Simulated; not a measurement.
# Sr3AgIrO6 (R-3c): electronic structure

What is the electronic structure of Sr3AgIrO6 (R-3c) at the cell found before?

Program: an electronic-structure code. Level of theory: DFT PBE, scalar-relativistic, plane waves, PAW. These are calculated values, not measurements.

**1. The starting structure**

The structure is trigonal, space group R-3c (No. 167). Conventional cell: a = 9.614 Å, b = 9.614 Å, c = 12.108 Å, α = 90.00°, β = 90.00°, γ = 120.00°. Sr (site symmetry 2) is surrounded by 8 O at 2.59 to 2.78 Å. Around Ag (site symmetry 32) lie 6 O at 2.47 Å. Around Ir (site symmetry -3) lie 6 O at 2.00 Å. O (site symmetry 1) is surrounded by 1 Ir at 2.00 Å and 1 Ag at 2.47 Å and 4 Sr at 2.59 to 2.78 Å.

Coordinates:

```xyz
22
Lattice="4.8071 2.7754 4.0359 -4.8071 2.7754 4.0359 0.0000 -5.5508 4.0359" Properties=species:S:1:pos:R:3 pbc="T T T"
Sr    1.3908   -2.7754    5.0448
Sr    1.7081    2.5922    5.0448
Sr   -1.3908    2.7754    7.0627
Sr   -3.0990    0.1832    5.0448
Sr    3.0990   -0.1832    7.0627
Sr   -1.7081   -2.5922    7.0627
Ag    0.0000    0.0000    3.0269
Ag    0.0000    0.0000    9.0807
Ir    0.0000    0.0000    6.0538
Ir    4.8071   -2.7754    8.0717
O    -3.1905    2.9591    5.2061
O    -0.9674   -4.2426    5.2061
O     4.1579    1.2835    5.2061
O     1.6166   -0.1838    4.8836
O    -0.6492    1.4919    4.8836
O    -0.9674   -1.3081    4.8836
O     3.1905   -2.9591    6.9015
O     0.9674    4.2426    6.9015
O    -4.1579   -1.2835    6.9015
O    -1.6166    0.1838    7.2240
O     0.9674    1.3081    7.2240
O     0.6492   -1.4919    7.2240
```

Starting moments: Ir 0.68, -0.68 μB.

**2. The electronic structure**

File input.yaml:

```yaml
crystal:
  lattice:
    - [4.8071003815, 2.7753806993, 4.035856425]
    - [-4.8071003815, 2.7753806993, 4.035856425]
    - [0.0, -5.5507613986, 4.035856425]
  atoms:
    - { symbol: Sr, position: [0.394661223, 0.1053388601, 0.7500000231] }
    - { symbol: Sr, position: [0.7500000231, 0.394661223, 0.1053388601] }
    - { symbol: Sr, position: [0.605338777, 0.8946611399, 0.2499999769] }
    - { symbol: Sr, position: [0.1053388601, 0.7500000231, 0.394661223] }
    - { symbol: Sr, position: [0.8946611399, 0.2499999769, 0.605338777] }
    - { symbol: Sr, position: [0.2499999769, 0.605338777, 0.8946611399] }
    - { symbol: Ag, position: [0.2499999698, 0.2499999698, 0.2499999698] }
    - { symbol: Ag, position: [0.7500000302, 0.7500000302, 0.7500000302] }
    - { symbol: Ir, position: [0.5, 0.5, 0.5], spin: 0.68 }
    - { symbol: Ir, position: [1.0, 0.0, 1.0], spin: -0.68 }
    - { symbol: O, position: [0.2758335922, 0.9395386672, 0.0745805199] }
    - { symbol: O, position: [0.0745805199, 0.2758335922, 0.9395386672] }
    - { symbol: O, position: [0.9395386672, 0.0745805199, 0.2758335922] }
    - { symbol: O, position: [0.5604612408, 0.2241663618, 0.4254194304] }
    - { symbol: O, position: [0.4254194304, 0.5604612408, 0.2241663618] }
    - { symbol: O, position: [0.2241663618, 0.4254194304, 0.5604612408] }
    - { symbol: O, position: [0.7241664078, 0.0604613328, 0.9254194801] }
    - { symbol: O, position: [0.9254194801, 0.7241664078, 0.0604613328] }
    - { symbol: O, position: [0.0604613328, 0.9254194801, 0.7241664078] }
    - { symbol: O, position: [0.4395387592, 0.7758336382, 0.5745805696] }
    - { symbol: O, position: [0.7758336382, 0.5745805696, 0.4395387592] }
    - { symbol: O, position: [0.5745805696, 0.4395387592, 0.7758336382] }
basis:
  ecutwfc: 420
  ecutrho_ratio: 4
kpoints:
  mp_grid: { grid: [4, 4, 4] }
  band_path:
    path:
      - [[0.0, 0.0, 0.0], [0.5, 0.5, 0.5], [0.51806347, 0.48193653, 0.5]]
      - [[0.5, -0.48193653, 0.48193653], [0.5, 0.0, 0.0], [0.0, 0.0, 0.0], [0.49096826, -0.49096826, 0.0]]
      - [[0.50903174, 0.0, 0.49096826], [0.5, 0.0, 0.5], [0.0, 0.0, 0.0]]
    npoints: 10
hamiltonian:
  xc: pbe
scf:
  occupations: { method: gaussian, width: 0.05 }
  lower_state_search: "off"
  n_extra_bands: 68
output:
  forces: true
  stress: true
  eigenvalues: true
  populations: true
  dos: { projected: true, de: 0.02, nscf_kmesh: { grid: [6, 6, 6] } }
  bader: false
magnetization:
  spin_polarized: true
checkpoint:
  read: start.run
  write: ck
  compress: false
  write_wavefunctions: false
  write_every: 100000
```

start.run is the folder with the converged state of an earlier run on this cell.

Launch:

```
$ dft run input.yaml --threads 8 --pin off --max-ram 22528MiB --backend cpu --events-out ev --progress --plain --runs-dir out
```

Before running it: what results should come out? Wanted: pressure; gap; states at the Fermi level; spin moments in spheres.

The runs gave:

```
                 quantity                                                                    value
                 pressure                                                                -0.02 GPa
                      gap                                                             none (metal)
states at the Fermi level  about 9.4 (mean within 0.5 eV; 3.4 at the level itself) per eV per cell
  spin moments in spheres                                         Ir 0.62, -0.62; O -0.08, 0.08 μB
```

**Reading.** Only this one magnetic order is considered here. Bands cross the Fermi level, so it is a metal at this level; the largest share of the states at the Fermi level is Ir 5d (49 % of the projected weight, then O 2p with 44 %). A measured lattice constant a of Sr3AgIrO6 is 9.5996 Å (300 K; “Single crystal growth and magnetism of Sr3NaIrO6 and Sr3AgIrO6: tracking the J = 0 ground state of Ir5+”, 2022, arxiv:2210.13828); the calculated 9.614 Å misses it by +0.2 %. The calculation is for 0 K without zero-point motion. A measured lattice constant c of Sr3AgIrO6 is 11.9032 Å (300 K; “Single crystal growth and magnetism of Sr3NaIrO6 and Sr3AgIrO6: tracking the J = 0 ground state of Ir5+”, 2022, arxiv:2210.13828); the calculated 12.108 Å misses it by +1.7 %. Spin–orbit coupling is left out, though the cell holds Ir; in elements this heavy it can shift levels and gaps by tenths of an eV.

**Sources of the measured values.**

From “Single crystal growth and magnetism of Sr3NaIrO6 and Sr3AgIrO6: tracking the J = 0 ground state of Ir5+”, 2022, arxiv:2210.13828, for a bulk crystal of Sr3AgIrO6 at 300 K: lattice constant a 9.5996 ± 0.0003 Å; lattice constant c 11.9032 ± 0.0006 Å.

A run of the calculation behind this (22 atoms in its input, 3 SCF iterations) took 78 s on 8 threads of Intel Xeon at 2.7 GHz, with a peak memory of 5 GiB. The host was shared with other jobs. The program was a development build.
